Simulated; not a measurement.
# GaP: lattice vibrations and screening, part 2 of 4

This session takes GaP and sets out to find the equilibrium cell, tighten the relaxation for response calculations, compute its response and get the zone-centre modes.

DFT PBE, scalar-relativistic, plane waves, PAW. Earlier steps stand in the parts before.

## (3) Relaxing cell and atoms

Contents of input.yaml:

```yaml
crystal:
  lattice:
    - [0.0, 2.72525, 2.72525]
    - [2.72525, 0.0, 2.72525]
    - [2.72525, 2.72525, 0.0]
  atoms:
    - { symbol: Ga, position: [0.0, 0.0, 0.0] }
    - { symbol: P, position: [0.25, 0.25, 0.25] }
basis:
  ecutwfc: 240.0
kpoints:
  mp_grid: { grid: [8, 8, 8] }
hamiltonian:
  xc: pbe
scf:
  occupations: { method: gaussian, width: 0.02 }
output:
  forces: true
  stress: true
  eigenvalues: true
  write_density: true
  write_potential: true
  elf: true
  volumetric_format: npy
relax:
  adjacent_minimum: "off"
  f_tol: 0.005
  max_steps: 80
  cell: { stress_tol: 0.05 }
```

Run with:

```sh
> dft run input.yaml --threads 1 --pin off --max-ram 2560MiB --backend cpu --events-out ev --progress --plain --runs-dir out
```

The program printed:

```text
Warning: basis.ecutwfc = 240 eV is below the records' recommended 420 eV, and the density's cutoff is lower with it unless basis.ecutrho_ratio is high enough to keep the records' density cutoff: compare with a run at a higher cutoff
Warning: RAYON_NUM_THREADS=1 ignored (pool sized by the plan → 1); use --threads N
Engine: dft, aarch64-unknown-linux-gnu
Pseudopotentials: kind: paw
Pseudopotential: Ga, paw, valence charge 13, recommended cutoff 420 eV (normal), Ga.paw
Pseudopotential: P, paw, valence charge 5, recommended cutoff 420 eV (normal), P.paw
Functional definition: PBE
  parameter kappa = 0.804
  parameter beta = 0.06672455060314922
  exchange = pbe_x(kappa = kappa, mu = beta*pi^2/3)
  correlation = pbe_c(beta = beta)
Crystal: 2 atoms, lattice volume = 40.481 Å³
Basis set: ecut = 240 eV, 331 PW (Γ), exchange–correlation on 40×40×40 points (8 copies of the dense FFT grid, shifted against one another)
Bands: 13, of which v1, the nominal top of the filled ones, is band 9 counted from 1 (8 counted from 0)
Symmetry: 24 space group operations
Space group: F-43m (ITA 216), of the structure as read, at distance tolerance 3.4e-5 Å
k-points: 29 of 512 (time reversal used)
Non-local potential: Ga, projectors of the file, l = 0: 2, l = 1: 2, l = 2: 3, l = 3: 1
Non-local potential: P, projectors of the file, l = 0: 2, l = 1: 2, l = 2: 2
PAW form: soft (Blöchl's): semilocal exchange-correlation on the pseudo side does not see the compensation charge
PAW one-centre angular grid: Ga, 590 points (default); XC on 64 Gauss nodes
PAW one-centre angular grid: P, 110 points (default); XC on 64 Gauss nodes
Initial density: superposition of atomic densities (neutral atoms: chi_scale 0, normalization atom), corrected by the library's trained network
Initial wavefunctions: pseudopotential atomic-orbital guess
Functional: x = pbe(κ = 0.804, μ = 0.2195149727645171), c = pbe(β = 0.06672455060314922)
SCF iter   1: F=—  HF=-4537.711081 eV  |F-HF|=—  |Δ(HF+E_count)|=         —  Δρ=1.24e-2  dr2=2.56e-2  ethr=1.77e-3  ⟨swp⟩=5.7  Hψ=2310  notcnv=0
preconditioner: auto → none  [insulator: Δε(μ)=1.631 eV  Ē_g=15.484 eV  σ=0.020 eV  W_gap=1.00  n_scr=14 (ndim 8)  ℏωp=24.8 eV  f_vac=0.030  D(μ)=0.00/eV (n_scr^D=0)  ε∞_Penn≈3.6]
SCF iter   2: F=—  HF=-4537.423648 eV  |F-HF|=—  |Δ(HF+E_count)|=   2.87e-1  Δρ=1.49e-2  dr2=6.10e-2  ethr=1.42e-4  ⟨swp⟩=3.9  Hψ=1236  notcnv=0
SCF iter   3: F=—  HF=-4537.410559 eV  |F-HF|=—  |Δ(HF+E_count)|=   1.31e-2  Δρ=5.19e-3  dr2=5.73e-3  ethr=1.42e-4  ⟨swp⟩=3.5  Hψ=764  notcnv=0
SCF iter   4: F=—  HF=-4537.409359 eV  |F-HF|=—  |Δ(HF+E_count)|=   1.20e-3  Δρ=1.37e-3  dr2=1.26e-3  ethr=3.18e-5  ⟨swp⟩=2.4  Hψ=765  notcnv=0
SCF iter   5: F=—  HF=-4537.408926 eV  |F-HF|=—  |Δ(HF+E_count)|=   4.33e-4  Δρ=1.82e-4  dr2=1.13e-5  ethr=6.97e-6  ⟨swp⟩=2.0  Hψ=600  notcnv=0
SCF iter   6: F=—  HF=-4537.408968 eV  |F-HF|=—  |Δ(HF+E_count)|=   4.20e-5  Δρ=2.13e-5  dr2=1.15e-7  ethr=6.27e-8  ⟨swp⟩=2.4  Hψ=529  notcnv=0
SCF iter   7: F=-4537.408968 eV  HF=-4537.408968 eV  |F-HF|=1.59e-9  |Δ(HF+E_count)|=   5.19e-8  Δρ=2.40e-6  dr2=2.92e-9  ethr=5.56e-10  ⟨swp⟩=9.2  Hψ=2525  notcnv=0
SCF 1 converged in 7 iterations: F = -4537.408968 eV  dr2 = 2.92e-9
relax step   1: F+E_penalty+E_count = -4537.40896819 eV  Δ(F+E_penalty+E_count) = +0.000e0 eV  max|allowed force component| = 2.313e-16 eV/Å  Δτ_max = 0.0000 Å  P = +2.430 GPa  Ω = 40.481 Å³  (7 SCF iters, dr2 threshold 1.00e-7 eV, accepted)
[... from here on, the SCF cycles and remarks between the steps are left out ...]
relax step   2: F+E_penalty+E_count = -4537.13850662 eV  Δ(F+E_penalty+E_count) = +2.705e-1 eV  max|allowed force component| = 1.966e-17 eV/Å  Δτ_max = 0.0000 Å  P = -4.502 GPa  Ω = 41.307 Å³  energy of the carried Pulay correction = -2.651e-1 eV  (5 SCF iters, dr2 threshold 2.00e-7 eV, rejected (line search))
relax step   3: F+E_penalty+E_count = -4537.31882612 eV  Δ(F+E_penalty+E_count) = +9.014e-2 eV  max|allowed force component| = 1.156e-16 eV/Å  Δτ_max = 0.0000 Å  P = +0.014 GPa  Ω = 40.767 Å³  energy of the carried Pulay correction = -9.232e-2 eV  (7 SCF iters, accepted)
relax step   4: F+E_penalty+E_count = -4537.42468325 eV  Δ(F+E_penalty+E_count) = -1.059e-1 eV  max|allowed force component| = 1.527e-16 eV/Å  Δτ_max = 0.0000 Å  P = +1.969 GPa  Ω = 40.767 Å³  stress off target by 1.97e0 GPa  SCF on the basis re-selected at this cell (its energy is not comparable with the rows above)  (7 SCF iters)
relax step   5: F+E_penalty+E_count = -4537.35080048 eV  Δ(F+E_penalty+E_count) = +7.388e-2 eV  max|allowed force component| = 1.897e-16 eV/Å  Δτ_max = 0.0000 Å  P = +0.562 GPa  Ω = 41.002 Å³  energy of the carried Pulay correction = -7.574e-2 eV  (5 SCF iters, dr2 threshold 2.00e-7 eV, accepted)
relax step   6: F+E_penalty+E_count = -4537.32040108 eV  Δ(F+E_penalty+E_count) = +3.040e-2 eV  max|allowed force component| = 7.864e-17 eV/Å  Δτ_max = 0.0000 Å  P = -0.003 GPa  Ω = 41.096 Å³  energy of the carried Pulay correction = -1.063e-1 eV  (4 SCF iters, dr2 threshold 2.00e-7 eV, accepted)
relax step   7: F+E_penalty+E_count = -4537.45563885 eV  Δ(F+E_penalty+E_count) = -1.352e-1 eV  max|allowed force component| = 6.014e-17 eV/Å  Δτ_max = 0.0000 Å  P = +1.424 GPa  Ω = 41.096 Å³  stress off target by 1.42e0 GPa  SCF on the basis re-selected at this cell (its energy is not comparable with the rows above)  (7 SCF iters)
relax step   8: F+E_penalty+E_count = -4537.38074107 eV  Δ(F+E_penalty+E_count) = +7.490e-2 eV  max|allowed force component| = 1.619e-16 eV/Å  Δτ_max = 0.0000 Å  P = +0.020 GPa  Ω = 41.335 Å³  energy of the carried Pulay correction = -7.598e-2 eV  (5 SCF iters, dr2 threshold 2.00e-7 eV, accepted)
relax step   9: F+E_penalty+E_count = -4537.43707028 eV  Δ(F+E_penalty+E_count) = -5.633e-2 eV  max|allowed force component| = 1.434e-16 eV/Å  Δτ_max = 0.0000 Å  P = +1.144 GPa  Ω = 41.335 Å³  stress off target by 1.14e0 GPa  SCF on the basis re-selected at this cell (its energy is not comparable with the rows above)  (8 SCF iters)
relax step  10: F+E_penalty+E_count = -4537.37501275 eV  Δ(F+E_penalty+E_count) = +6.206e-2 eV  max|allowed force component| = 1.342e-16 eV/Å  Δτ_max = 0.0000 Å  P = +0.003 GPa  Ω = 41.532 Å³  energy of the carried Pulay correction = -6.276e-2 eV  (5 SCF iters, dr2 threshold 2.00e-7 eV, accepted)
relax step  11: F+E_penalty+E_count = -4537.43707897 eV  Δ(F+E_penalty+E_count) = -6.207e-2 eV  max|allowed force component| = 1.804e-16 eV/Å  Δτ_max = 0.0000 Å  P = +0.848 GPa  Ω = 41.532 Å³  stress off target by 8.48e-1 GPa  SCF on the basis re-selected at this cell (its energy is not comparable with the rows above)  (6 SCF iters)
relax step  12: F+E_penalty+E_count = -4537.39072117 eV  Δ(F+E_penalty+E_count) = +4.636e-2 eV  max|allowed force component| = 1.989e-16 eV/Å  Δτ_max = 0.0000 Å  P = +0.006 GPa  Ω = 41.679 Å³  energy of the carried Pulay correction = -4.675e-2 eV  (5 SCF iters, dr2 threshold 2.00e-7 eV, accepted)
relax step  13: F+E_penalty+E_count = -4537.43566147 eV  Δ(F+E_penalty+E_count) = -4.494e-2 eV  max|allowed force component| = 2.267e-16 eV/Å  Δτ_max = 0.0000 Å  P = +0.668 GPa  Ω = 41.679 Å³  stress off target by 6.68e-1 GPa  SCF on the basis re-selected at this cell (its energy is not comparable with the rows above)  (6 SCF iters)
relax step  14: F+E_penalty+E_count = -4537.39863512 eV  Δ(F+E_penalty+E_count) = +3.703e-2 eV  max|allowed force component| = 7.864e-17 eV/Å  Δτ_max = 0.0000 Å  P = +0.001 GPa  Ω = 41.796 Å³  energy of the carried Pulay correction = -3.727e-2 eV  (5 SCF iters, dr2 threshold 2.00e-7 eV, accepted)
relax step  15: F+E_penalty+E_count = -4537.46130399 eV  Δ(F+E_penalty+E_count) = -6.267e-2 eV  max|allowed force component| = 6.014e-17 eV/Å  Δτ_max = 0.0000 Å  P = +0.386 GPa  Ω = 41.796 Å³  stress off target by 3.86e-1 GPa  SCF on the basis re-selected at this cell (its energy is not comparable with the rows above)  (6 SCF iters)
relax step  16: F+E_penalty+E_count = -4537.44002865 eV  Δ(F+E_penalty+E_count) = +2.128e-2 eV  max|allowed force component| = 2.082e-16 eV/Å  Δτ_max = 0.0000 Å  P = +0.001 GPa  Ω = 41.864 Å³  energy of the carried Pulay correction = -2.136e-2 eV  (4 SCF iters, dr2 threshold 2.00e-7 eV, accepted)
relax step  17: F+E_penalty+E_count = -4537.44002870 eV  Δ(F+E_penalty+E_count) = -4.644e-8 eV  max|allowed force component| = 1.989e-16 eV/Å  Δτ_max = 0.0000 Å  P = +0.340 GPa  Ω = 41.864 Å³  stress off target by 3.40e-1 GPa  SCF on the basis re-selected at this cell (its energy is not comparable with the rows above)  (5 SCF iters)
relax step  18: F+E_penalty+E_count = -4537.42105831 eV  Δ(F+E_penalty+E_count) = +1.897e-2 eV  max|allowed force component| = 5.089e-17 eV/Å  Δτ_max = 0.0000 Å  P = -0.000 GPa  Ω = 41.925 Å³  energy of the carried Pulay correction = -1.903e-2 eV  (4 SCF iters, dr2 threshold 2.00e-7 eV, accepted)
relax step  19: F+E_penalty+E_count = -4537.43878051 eV  Δ(F+E_penalty+E_count) = -1.772e-2 eV  max|allowed force component| = 8.442e-17 eV/Å  Δτ_max = 0.0000 Å  P = +0.198 GPa  Ω = 41.925 Å³  stress off target by 1.98e-1 GPa  SCF on the basis re-selected at this cell (its energy is not comparable with the rows above)  (6 SCF iters)
relax step  20: F+E_penalty+E_count = -4537.42775776 eV  Δ(F+E_penalty+E_count) = +1.102e-2 eV  max|allowed force component| = 6.361e-17 eV/Å  Δτ_max = 0.0000 Å  P = +0.000 GPa  Ω = 41.960 Å³  energy of the carried Pulay correction = -1.104e-2 eV  (4 SCF iters, dr2 threshold 9.77e-8 eV, accepted)
relax step  21: F+E_penalty+E_count = -4537.45830871 eV  Δ(F+E_penalty+E_count) = -3.055e-2 eV  max|allowed force component| = 9.483e-17 eV/Å  Δτ_max = 0.0000 Å  P = +0.082 GPa  Ω = 41.960 Å³  stress off target by 8.21e-2 GPa  SCF on the basis re-selected at this cell (its energy is not comparable with the rows above)  (6 SCF iters)
relax step  22: F+E_penalty+E_count = -4537.45375751 eV  Δ(F+E_penalty+E_count) = +4.551e-3 eV  max|allowed force component| = 4.163e-17 eV/Å  Δτ_max = 0.0000 Å  P = +0.001 GPa  Ω = 41.974 Å³  energy of the carried Pulay correction = -4.555e-3 eV  (4 SCF iters, dr2 threshold 1.69e-8 eV, accepted)
relax step  23: F+E_penalty+E_count = -4537.45375751 eV  Δ(F+E_penalty+E_count) = -2.185e-9 eV  max|allowed force component| = 6.014e-17 eV/Å  Δτ_max = 0.0000 Å  P = +0.071 GPa  Ω = 41.974 Å³  stress off target by 7.14e-2 GPa  SCF on the basis re-selected at this cell (its energy is not comparable with the rows above)  (4 SCF iters)
relax step  24: F+E_penalty+E_count = -4537.44975843 eV  Δ(F+E_penalty+E_count) = +3.999e-3 eV  max|allowed force component| = 6.014e-17 eV/Å  Δτ_max = 0.0000 Å  P = -0.000 GPa  Ω = 41.987 Å³  energy of the carried Pulay correction = -4.002e-3 eV  (4 SCF iters, dr2 threshold 1.28e-8 eV, accepted)
relax step  25: F+E_penalty+E_count = -4537.46410096 eV  Δ(F+E_penalty+E_count) = -1.434e-2 eV  max|allowed force component| = 2.660e-17 eV/Å  Δτ_max = 0.0000 Å  P = +0.056 GPa  Ω = 41.987 Å³  stress off target by 5.59e-2 GPa  SCF on the basis re-selected at this cell (its energy is not comparable with the rows above)  (6 SCF iters)
relax step  26: F+E_penalty+E_count = -4537.46098138 eV  Δ(F+E_penalty+E_count) = +3.120e-3 eV  max|allowed force component| = 3.585e-17 eV/Å  Δτ_max = 0.0000 Å  P = -0.000 GPa  Ω = 41.997 Å³  energy of the carried Pulay correction = -3.121e-3 eV  (4 SCF iters, dr2 threshold 7.82e-9 eV, accepted)
relax step  27: F+E_penalty+E_count = -4537.46098138 eV  Δ(F+E_penalty+E_count) = -1.024e-9 eV  max|allowed force component| = 5.089e-17 eV/Å  Δτ_max = 0.0000 Å  P = +0.049 GPa  Ω = 41.997 Å³  stress off target by 4.88e-2 GPa  SCF on the basis re-selected at this cell (its energy is not comparable with the rows above)  (4 SCF iters)
basis re-selected at this cell: Δ(F+E_penalty+E_count) = -1.024e-9 eV, ΔP = +0.049 GPa vs the last step (what re-selecting the basis moved, of the pressure what is left beyond the Pulay correction that the steps carried, after the strain that the cell walked since its last selection, with what the two solves' SCF thresholds leave and, on support functions, any second-order correction that the steps lacked; it is no measure of the basis error at this ecutwfc). This SCF's stress stands 4.88e-2 GPa from its target on what of the cell is left free (relax.cell.stress_tol is 5.00e-2 GPa) and its largest allowed force component is 5.09e-17 eV/Å (relax.f_tol is 5.00e-3 eV/Å): within both
SCF converged after 4 iterations
Free energy (F): -4537.460981 eV
Harris-Foulkes:  -4537.460981 eV  (|F-HF|=9.09e-13)
Internal energy: -4537.460981 eV  (E = F + TS)
E sigma→0 (E₀):  -4537.460981 eV
Fermi energy:    7.392089 eV
--- Per-component energies (eV) ---
  E_band       = -79.063212
  E_kinetic    = 186.167564
  E_local      = -2233.230211  (includes V_loc(G=0)·N_el)
  E_nonlocal   = 480.151932
  E_hartree    = 1034.698898
  E_xc         = -129.873431
  E_vxc        = -117.816061  (∫ρ·V_xc dr)
  E_paw        = -2578.679120  (= ΣΔE_a)
  E_vpaw       = -463.692077  (= ΣTr[D̂ρ^β])
  E_aug_tail   = -0.042188  (compensation charges beyond the density's cutoff)
  E_ewald      = -1296.654425
  E_smearing   = -0.000000  (= −TS)
  E_closure    = 0.000000  (closes the sum)
  Σ components = -4537.460981   (vs F -4537.460981, Δ=0.00e0)
--- Forces (eV/Å), atoms counted from 1 ---
  atom   1  Ga     0.00000000     0.00000000    -0.00000000
  atom   2  P     -0.00000000     0.00000000     0.00000000
  max |Σ_I F_I| component: 4.16e-17 eV/Å
--- Stress (GPa, compression-positive) ---
        0.048801      -0.000000      -0.000000
       -0.000000       0.048801      -0.000000
       -0.000000       0.000000       0.048801
  P = ⅓ Tr σ = 0.0488 GPa (0.488 kbar)
--- Band table (eV; the first three rows and the last of 29) ---
  k-point 0: bands = ["-9.2072", "-9.2072", "-9.2072", "-9.0887", "-9.0887", "-5.5703", "6.6027", "6.6027", "6.6027", "8.1959", "10.5268", "10.5268", "10.5268"]
  k-point 1: bands = ["-9.2111", "-9.1842", "-9.1842", "-9.0910", "-9.0910", "-5.3814", "4.9886", "6.3885", "6.3885", "8.8920", "10.8647", "10.8647", "11.0281"]
  k-point 2: bands = ["-9.2247", "-9.2247", "-9.1759", "-9.1641", "-9.1641", "-4.8550", "2.8070", "5.9682", "5.9682", "8.6565", "11.3606", "11.3606", "12.7989"]
  k-point 28: bands = ["-9.2817", "-9.2520", "-9.2109", "-9.2082", "-9.1161", "-2.7378", "0.1867", "3.1918", "3.3568", "11.2767", "11.3374", "12.6461", "12.7988"]
--- Relaxed structure (15 steps of the walk, 14 accepted, 12 SCFs on fresh bases) ---
  F+E_penalty+E_count = -4537.46098138 eV   max|allowed force component| = 5.089e-17 eV/Å   (the final SCF, on the basis selected at the relaxed cell)
  cell:  # Å, volume = 41.9970 Å³
    - [-1.3949723565435215e-33, 2.758858153179447, 2.758858153179447]
    - [2.758858153179447, 6.980602553797782e-33, 2.758858153179447]
    - [2.758858153179447, 2.758858153179447, 8.286291637227275e-33]
  atoms:
    - { symbol: Ga, position: [8.980959438554679e-34, 3.1506972456568766e-34, 1.5459028541774437e-33] }
    - { symbol: P, position: [0.25, 0.25, 0.25] }
```

Run time: 31 s. Hardware: 1 thread of Arm Neoverse V1, shared host; peak memory 0.28 GiB.

The steps of the relaxation:

| step | E - E(step 1) (eV/cell) | largest force component (eV/Å) | pressure (GPa) | volume (Å³) |
| --- | --- | --- | --- | --- |
| 1 | 0.0000 | 0.0000 | 2.43 | 40.48 |
| 2 | 0.2705 | 0.0000 | -4.50 | 41.31 |
| 3 | 0.0901 | 0.0000 | 0.01 | 40.77 |
| 4 | -0.0157 | 0.0000 | 1.97 | 40.77 |
| 5 | 0.0582 | 0.0000 | 0.56 | 41.00 |
| 6 | 0.0886 | 0.0000 | 0.00 | 41.10 |
| 7 | -0.0467 | 0.0000 | 1.42 | 41.10 |
| 8 | 0.0282 | 0.0000 | 0.02 | 41.34 |
| 9 | -0.0281 | 0.0000 | 1.14 | 41.34 |
| 10 | 0.0340 | 0.0000 | 0.00 | 41.53 |
| 11 | -0.0281 | 0.0000 | 0.85 | 41.53 |
| 12 | 0.0182 | 0.0000 | 0.01 | 41.68 |
| 13 | -0.0267 | 0.0000 | 0.67 | 41.68 |
| 14 | 0.0103 | 0.0000 | 0.00 | 41.80 |
| 15 | -0.0523 | 0.0000 | 0.39 | 41.80 |
| 16 | -0.0311 | 0.0000 | 0.00 | 41.86 |
| 17 | -0.0311 | 0.0000 | 0.34 | 41.86 |
| 18 | -0.0121 | 0.0000 | 0.00 | 41.92 |
| 19 | -0.0298 | 0.0000 | 0.20 | 41.92 |
| 20 | -0.0188 | 0.0000 | 0.00 | 41.96 |
| 21 | -0.0493 | 0.0000 | 0.08 | 41.96 |
| 22 | -0.0448 | 0.0000 | 0.00 | 41.97 |
| 23 | -0.0448 | 0.0000 | 0.07 | 41.97 |
| 24 | -0.0408 | 0.0000 | 0.00 | 41.99 |
| 25 | -0.0551 | 0.0000 | 0.06 | 41.99 |
| 26 | -0.0520 | 0.0000 | 0.00 | 42.00 |
| 27 | -0.0520 | 0.0000 | 0.05 | 42.00 |

Step 1 is the start. Steps 4, 7, 9, 11, 13, 15, 17, 19 and more each repeat the geometry before them on a plane-wave basis chosen anew, so the energy can jump there without any move. Step 2 was tried and not accepted. The walk judges its steps with a correction for the finite basis (Pulay term) that this column leaves out, so accepted steps can climb here and lower ones be refused. The cutoff lies under the recommended one, as the log warns, so the cell and pressures carry a basis error.

Lengths and angles in the start's conventional setting:

|  | before | after | change |
| --- | --- | --- | --- |
| a (Å) | 5.450 | 5.518 | +1.2 % |
| b (Å) | 5.450 | 5.518 | +1.2 % |
| c (Å) | 5.450 | 5.518 | +1.2 % |
| volume (Å³/atom) | 20.24 | 21.00 | +3.7 % |
| shortest distance (Å) | 2.360 | 2.389 | +1.2 % |
| space group (0.01 Å) | F-43m | F-43m | same |

The run keeps the 24 symmetry operations of the start, so it could not have lowered the symmetry.

The maps below are laid out on this run's own conventional cell (a, b, c = 5.518, 5.518, 5.518 Å).

Density in a lattice plane of the grid's cell (edges 5.52 and 5.52 Å, at 0.000 of the third edge), which holds Ga.

Ten even steps from ' ' (0.01 e/Å³) to '@' (51.91 e/Å³):
```
==::                                          ::
                                                
                                                
                                                
                                                
                                                
                                                
                                                
                      ::==::                    
                    ..++@@++..                  
                      ::==::                    
                                                
                                                
                                                
                                                
                                                
                                                
                                                
==::                                          ::
@@++..                                      ..++
```
Columns run along the first of these edges and rows up along the second, over one cell in 24 and 20 even steps from the bottom left corner. Atoms in the plane (fractional): Ga at (0.00, 0.00), Ga at (0.50, 0.50).

ELF in the same plane.

Ten even steps from ' ' (0.01) to '@' (1.00):
```
    ..::::::--..                  ..--::::::..  
....::::::====::..              ..::====::::::..
::::::--==++==--::....      ....::--==++==--::::
::::--==++++++==--::..........::--==++++++==--::
::::--====++++++====--::::::--====++++++====--::
......::--==++++++==--::::::--==++++++==--::....
    ....::--==++==--::::::::::--==++==--::....  
        ..::====::::::......::::::====::..      
          ..--::::::..      ..::::::--..        
          ..::::::..    @@    ..::::::..        
          ..--::::::..      ..::::::--..        
        ..::====::::::......::::::====::..      
    ....::--==++==--::::::::::--==++==--::....  
......::--==++++++==--::::::--==++++++==--::....
::::--====++++++====--::::::--====++++++====--::
::::--==++++++==--::..........::--==++++++==--::
::::::--==++==--::....      ....::--==++==--::::
....::::::====::..              ..::====::::::..
    ..::::::--..                  ..--::::::..  
@@    ..::::::..                  ..::::::..    
```
Columns run along the first of these edges and rows up along the second, over one cell in 24 and 20 even steps from the bottom left corner. Atoms in the plane (fractional): Ga at (0.00, 0.00), Ga at (0.50, 0.50).

Both are smooth fields of the valence electrons: close to the nuclei they are not physical.

The highest ELF values outside the cores: 0.92 on the P–Ga line, 0.9 Å from P.

(Continued in part 3 of 4.)
